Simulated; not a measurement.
# H3ClO: a listed cell, distorted in several ways, part 2 of 2

Aim: see how energy, forces, stress and gap of H3ClO answer to moves of single atoms, further strains and shifts, distortions that keep the symmetry, other functionals. Nothing is relaxed unless a step says so.

DFT PBE, scalar-relativistic, plane waves, PAW.

### 6 A change within a subgroup

Against the listed cell: strain xx, yy, zz, yz, xz, xy = -3.8, +3.0, -6.6, +6.0, +0.0, +0.0 %; atoms moved by 0.10 Å root mean square, at most 0.13 Å.

input.yaml reads:

```yaml
crystal:
  lattice:
    - [2.3007966761, 1.6306865465, 3.3378345977]
    - [-2.3007966761, 1.6306865465, 3.3378345977]
    - [0.0, -2.6343981303, 3.0893613519]
  atoms:
    - { symbol: H, position: [0.6407997823, 0.318078119, 0.279380689] }
    - { symbol: H, position: [0.318078119, 0.6407997823, 0.279380689] }
    - { symbol: H, position: [0.2988385643, 0.2988385643, 0.6457079636] }
    - { symbol: Cl, position: [-0.0048421115, -0.0048421115, 0.030734494] }
    - { symbol: O, position: [0.4511266459, 0.4511266459, 0.4687971643] }
basis:
  ecutwfc: 420
kpoints:
  mp_grid: { grid: [6, 6, 6] }
hamiltonian:
  xc: pbe
scf:
  occupations: { method: gaussian, width: 0.02 }
output:
  forces: true
  stress: true
  eigenvalues: true
  populations: true
```

Output (excerpt; [...] marks lines left out):

```text
Warning: RAYON_NUM_THREADS=1 ignored (pool sized by the plan → 1); use --threads N
[...]
Pseudopotentials: kind: paw
Pseudopotential: H, paw, valence charge 1, recommended cutoff 420 eV (normal), H.paw
Pseudopotential: Cl, paw, valence charge 7, recommended cutoff 420 eV (normal), Cl.paw
Pseudopotential: O, paw, valence charge 6, recommended cutoff 420 eV (normal), O.paw
Functional definition: PBE
[...]
Crystal: 5 atoms, lattice volume = 63.644 Å³
Basis set: ecut = 420 eV, 1249 PW (Γ), exchange–correlation on 60×60×60 points (8 copies of the dense FFT grid, shifted against one another)
Bands: 13, of which v1, the nominal top of the filled ones, is band 8 counted from 1 (7 counted from 0)
Symmetry: 2 space group operations
Space group: Cm (ITA 8), of the structure as read, at distance tolerance 4.0e-5 Å
k-points: 68 of 216 (time reversal used)
[...]
E sigma→0 (E₀):  -1696.155847 eV
Fermi energy:    1.287461 eV
[...]
--- Forces (eV/Å), atoms counted from 1 ---
  atom   1  H      1.19976415    -0.70768203     0.18460323
  atom   2  H     -1.19976415    -0.70768203     0.18460323
  atom   3  H      0.00000000     1.53903492     0.56371147
  atom   4  Cl     0.00000000     0.92297466    -0.10737161
  atom   5  O      0.00000000    -1.04664074    -0.82564089
[...]
--- Stress (GPa, compression-positive) ---
        7.527436       0.000000       0.000000
        0.000000      -6.680110      -3.755610
        0.000000      -3.755603      -0.022970
  P = ⅓ Tr σ = 0.2748 GPa (2.748 kbar)
--- Band table (eV; the first three rows and the last of 68) ---
  k-point 0: bands = ["-21.9101", "-13.7273", "-9.0433", "-8.3163", "-4.5675", "-1.6862", "-1.6608", "-1.2446", "3.8195", "7.8250", "8.4566", "8.9369", "9.4356"]
[...]
--- Löwdin populations: 5 sites ---
  site symbol       q [e]
     0      H      0.6361
     1      H      0.6361
     2      H      0.6147
     3     Cl      7.4804
     4      O      6.5059
  spilling = 0.007920 (of n_electrons = 16.000000)
```

Wall time 7.5 s (1 thread of an Arm CPU, shared host); peak memory 0.3 GiB.

Site by site:

```csv
atom,Löwdin electrons
H1,0.64
H2,0.64
H3,0.61
Cl4,7.48
O5,6.51
```

Sizes of the forces (eV/Å): H1 1.41, H2 1.41, H3 1.64, Cl4 0.93, O5 1.33.

### 7 One atom moved

Against the listed cell: atom 4 (Cl) moved by 0.15 Å.

input.yaml reads:

```yaml
crystal:
  lattice:
    - [2.3909349227, 1.3804069213, 3.4831942369]
    - [-2.3909349227, 1.3804069213, 3.4831942369]
    - [0.0, -2.7608138425, 3.4831942369]
  atoms:
    - { symbol: H, position: [0.64836696, 0.29676641, 0.29676641] }
    - { symbol: H, position: [0.29676641, 0.64836696, 0.29676641] }
    - { symbol: H, position: [0.29676641, 0.29676641, 0.64836696] }
    - { symbol: Cl, position: [0.0412005567, 0.0069336265, -0.0172757901] }
    - { symbol: O, position: [0.44678618, 0.44678618, 0.44678618] }
basis:
  ecutwfc: 420
kpoints:
  mp_grid: { grid: [6, 6, 6] }
hamiltonian:
  xc: pbe
scf:
  occupations: { method: gaussian, width: 0.02 }
output:
  forces: true
  stress: true
  eigenvalues: true
```

Output (excerpt; [...] marks lines left out):

```text
Warning: RAYON_NUM_THREADS=1 ignored (pool sized by the plan → 1); use --threads N
[...]
[... 5 set-up lines as earlier in the session ...]
[...]
Crystal: 5 atoms, lattice volume = 68.977 Å³
Basis set: ecut = 420 eV, 1355 PW (Γ), exchange–correlation on 60×60×60 points (8 copies of the dense FFT grid, shifted against one another)
Bands: 13, of which v1, the nominal top of the filled ones, is band 8 counted from 1 (7 counted from 0)
Symmetry: 1 space group operations
Space group: P1 (ITA 1), of the structure as read, at distance tolerance 4.1e-5 Å
k-points: 112 of 216 (time reversal used)
[...]
SCF iter   6: F=-1696.491127 eV  HF=-1696.491127 eV  |F-HF|=3.94e-8  |Δ(HF+E_count)|=   1.65e-6  Δρ=1.04e-5  dr2=5.58e-8  ethr=6.25e-10  ⟨swp⟩=7.0  Hψ=7291  notcnv=0
[...]
SCF converged after 6 iterations
Free energy (F): -1696.491127 eV
[...]
E sigma→0 (E₀):  -1696.491127 eV
Fermi energy:    0.798229 eV
[...]
--- Forces (eV/Å), atoms counted from 1 ---
  atom   1  H     -0.36794204    -0.14258706     0.05922719
  atom   2  H      0.13279486     0.10725130    -0.04483095
  atom   3  H      0.09775967    -0.20376941    -0.14040491
  atom   4  Cl    -0.21949666    -0.42383916     0.04195727
  atom   5  O      0.35688939     0.66294271     0.08394932
[...]
--- Stress (GPa, compression-positive) ---
       -1.780116      -0.969140       0.596065
       -0.969140       1.365827       1.188691
        0.596064       1.188688       0.211672
  P = ⅓ Tr σ = -0.0675 GPa (-0.675 kbar)
--- Band table (eV; the first three rows and the last of 112) ---
  k-point 0: bands = ["-22.3753", "-14.1725", "-9.5131", "-9.4195", "-4.7562", "-2.2678", "-2.2077", "-1.9211", "3.5176", "8.0434", "8.2483", "8.3634"]
[...]
```

Wall time 9.6 s (1 thread of an Arm CPU, shared host); peak memory 0.34 GiB.

Sizes of the forces (eV/Å): H1 0.40, H2 0.18, H3 0.27, Cl4 0.48, O5 0.76.

### 8 A distortion that keeps the symmetry

What differs from the listed cell: strain xx, yy, zz, yz, xz, xy = -3.2, -3.2, -1.7, +0.0, +0.0, +0.0 %; atoms moved by 0.06 Å root mean square, at most 0.06 Å.

input.yaml reads:

```yaml
crystal:
  lattice:
    - [2.3149988296, 1.3365651974, 3.4248159015]
    - [-2.3149988296, 1.3365651974, 3.4248159015]
    - [0.0, -2.6731303948, 3.4248159015]
  atoms:
    - { symbol: H, position: [0.6638568732, 0.2895298958, 0.2895298958] }
    - { symbol: H, position: [0.2895298958, 0.6638568732, 0.2895298958] }
    - { symbol: H, position: [0.2895298958, 0.2895298958, 0.6638568732] }
    - { symbol: Cl, position: [0.0095233921, 0.0095233921, 0.0095233921] }
    - { symbol: O, position: [0.4515609431, 0.4515609431, 0.4515609431] }
basis:
  ecutwfc: 420
kpoints:
  mp_grid: { grid: [6, 6, 6] }
hamiltonian:
  xc: pbe
scf:
  occupations: { method: gaussian, width: 0.02 }
output:
  forces: true
  stress: true
  eigenvalues: true
```

Output (excerpt; [...] marks lines left out):

```text
Warning: RAYON_NUM_THREADS=1 ignored (pool sized by the plan → 1); use --threads N
[...]
[... 5 set-up lines as earlier in the session ...]
[...]
Crystal: 5 atoms, lattice volume = 63.581 Å³
Basis set: ecut = 420 eV, 1259 PW (Γ), exchange–correlation on 60×60×60 points (8 copies of the dense FFT grid, shifted against one another)
Bands: 13, of which v1, the nominal top of the filled ones, is band 8 counted from 1 (7 counted from 0)
[... 2 set-up lines as earlier in the session ...]
k-points: 32 of 216 (time reversal used)
[...]
SCF iter   6: F=-1696.426073 eV  HF=-1696.426073 eV  |F-HF|=4.64e-8  |Δ(HF+E_count)|=   1.98e-6  Δρ=7.71e-6  dr2=2.74e-8  ethr=6.25e-10  ⟨swp⟩=7.0  Hψ=2021  notcnv=0
[...]
SCF converged after 6 iterations
Free energy (F): -1696.426073 eV
[...]
E sigma→0 (E₀):  -1696.426073 eV
Fermi energy:    1.220148 eV
[...]
--- Forces (eV/Å), atoms counted from 1 ---
  atom   1  H     -0.90202582    -0.52078485     0.32905793
  atom   2  H      0.90202582    -0.52078485     0.32905793
  atom   3  H      0.00000000     1.04156970     0.32905793
  atom   4  Cl    -0.00000000     0.00000000    -0.16991118
  atom   5  O     -0.00000000    -0.00000000    -0.81732875
[...]
--- Stress (GPa, compression-positive) ---
       -1.287049       0.000000       0.000000
        0.000000      -1.287049      -0.000000
        0.000000      -0.000000       0.132205
  P = ⅓ Tr σ = -0.8140 GPa (-8.140 kbar)
--- Band table (eV; the first three rows and the last of 32) ---
  k-point 0: bands = ["-21.0304", "-14.0776", "-8.2639", "-8.2639", "-3.8619", "-1.9883", "-1.9883", "-1.7526", "4.1760", "8.5963", "8.5963", "8.7853"]
[...]
```

Run time: 2.6 s. Hardware: 1 thread of an Arm CPU, shared host; peak memory 0.26 GiB.

### 9 A change within the space group

The change: strain xx, yy, zz, yz, xz, xy = +0.7, +0.7, -5.3, +0.0, +0.0, +0.0 %; atoms moved by 0.06 Å root mean square, at most 0.10 Å.

input.yaml reads:

```yaml
crystal:
  lattice:
    - [2.4077671046, 1.390124986, 3.2987242701]
    - [-2.4077671046, 1.390124986, 3.2987242701]
    - [0.0, -2.7802499719, 3.2987242701]
  atoms:
    - { symbol: H, position: [0.643265455, 0.300960397, 0.300960397] }
    - { symbol: H, position: [0.300960397, 0.643265455, 0.300960397] }
    - { symbol: H, position: [0.300960397, 0.300960397, 0.643265455] }
    - { symbol: Cl, position: [0.0053727242, 0.0053727242, 0.0053727242] }
    - { symbol: O, position: [0.4534420268, 0.4534420268, 0.4534420268] }
basis:
  ecutwfc: 420
kpoints:
  mp_grid: { grid: [6, 6, 6] }
hamiltonian:
  xc: pbe
scf:
  occupations: { method: gaussian, width: 0.02 }
output:
  forces: true
  stress: true
  eigenvalues: true
  populations: true
```

Output (excerpt; [...] marks lines left out):

```text
Warning: RAYON_NUM_THREADS=1 ignored (pool sized by the plan → 1); use --threads N
[...]
[... 5 set-up lines as earlier in the session ...]
[...]
Crystal: 5 atoms, lattice volume = 66.247 Å³
Basis set: ecut = 420 eV, 1271 PW (Γ), exchange–correlation on 60×60×60 points (8 copies of the dense FFT grid, shifted against one another)
Bands: 13, of which v1, the nominal top of the filled ones, is band 8 counted from 1 (7 counted from 0)
[... 2 set-up lines as earlier in the session ...]
k-points: 32 of 216 (time reversal used)
[...]
E sigma→0 (E₀):  -1696.502767 eV
Fermi energy:    1.108230 eV
[...]
--- Forces (eV/Å), atoms counted from 1 ---
  atom   1  H      0.15227992     0.08791885     0.02332972
  atom   2  H     -0.15227992     0.08791885     0.02332972
  atom   3  H      0.00000000    -0.17583771     0.02332972
  atom   4  Cl     0.00000000     0.00000000     0.18910255
  atom   5  O      0.00000000    -0.00000000    -0.25917426
[...]
--- Stress (GPa, compression-positive) ---
       -0.606077      -0.000000      -0.000000
        0.000000      -0.606077       0.000000
        0.000000       0.000000      -0.122327
  P = ⅓ Tr σ = -0.4448 GPa (-4.448 kbar)
--- Band table (eV; the first three rows and the last of 32) ---
  k-point 0: bands = ["-22.4135", "-13.8295", "-9.2844", "-9.2844", "-4.8404", "-1.8842", "-1.8842", "-1.5020", "3.7184", "8.2810", "8.2810", "8.5913", "8.5913"]
[...]
--- Löwdin populations: 5 sites ---
  site symbol       q [e]
     0      H      0.6207
     1      H      0.6207
     2      H      0.6207
     3     Cl      7.5116
     4      O      6.4985
  spilling = 0.007993 (of n_electrons = 16.000000)
```

It took 4.4 s on 1 thread of an Arm CPU, shared host; peak memory 0.27 GiB.

Site by site:

```csv
atom,Löwdin electrons
H1,0.62
H2,0.62
H3,0.62
Cl4,7.51
O5,6.50
```

### 10 Results

What follows sums up all 2 parts.

```
step                                          case  energy (meV/atom)  pressure (GPa)  largest force (eV/Å)  gap on the mesh (eV)
                          listed cell, run earlier                  0             0.1                  0.06                  5.49
   2                    a change within a subgroup             +161.9             9.1                  4.29                  5.01
   3               a change within the space group             +219.9            -9.8                  2.89                  5.13
   4               a change within the space group             +555.1           -12.2                  6.37                  4.51
   5  another functional, on a distorted cell: LDA                n/a            -5.0                  0.88                  4.05
   6                    a change within a subgroup              +74.2             0.3                  1.64                  5.06
   7                                one atom moved               +7.2            -0.1                  0.76                  5.44
   8          a distortion that keeps the symmetry              +20.2            -0.8                  1.09                  5.91
   9               a change within the space group               +4.9            -0.4                  0.26                  5.22
```

Energies are counted from the listed cell, with the smearing taken to zero. Other atoms or functionals have another zero of energy (n/a). 

In words: The listed cell carries 0.1 GPa and forces up to 0.06 eV/Å at this level, so it is not this functional's equilibrium. The comparable points lie above the listed cell. The costliest is step 4, at 555 meV/atom. Among the distorted cells of the listed formula and level the largest force, 6.37 eV/Å, acts on O5 in step 4. Among the distorted cells of the listed formula and level the gap runs from 4.51 eV to 5.91 eV.

These are semilocal Kohn-Sham gaps, which aren't the measured quantity. Such gaps usually fall short of the measured ones.
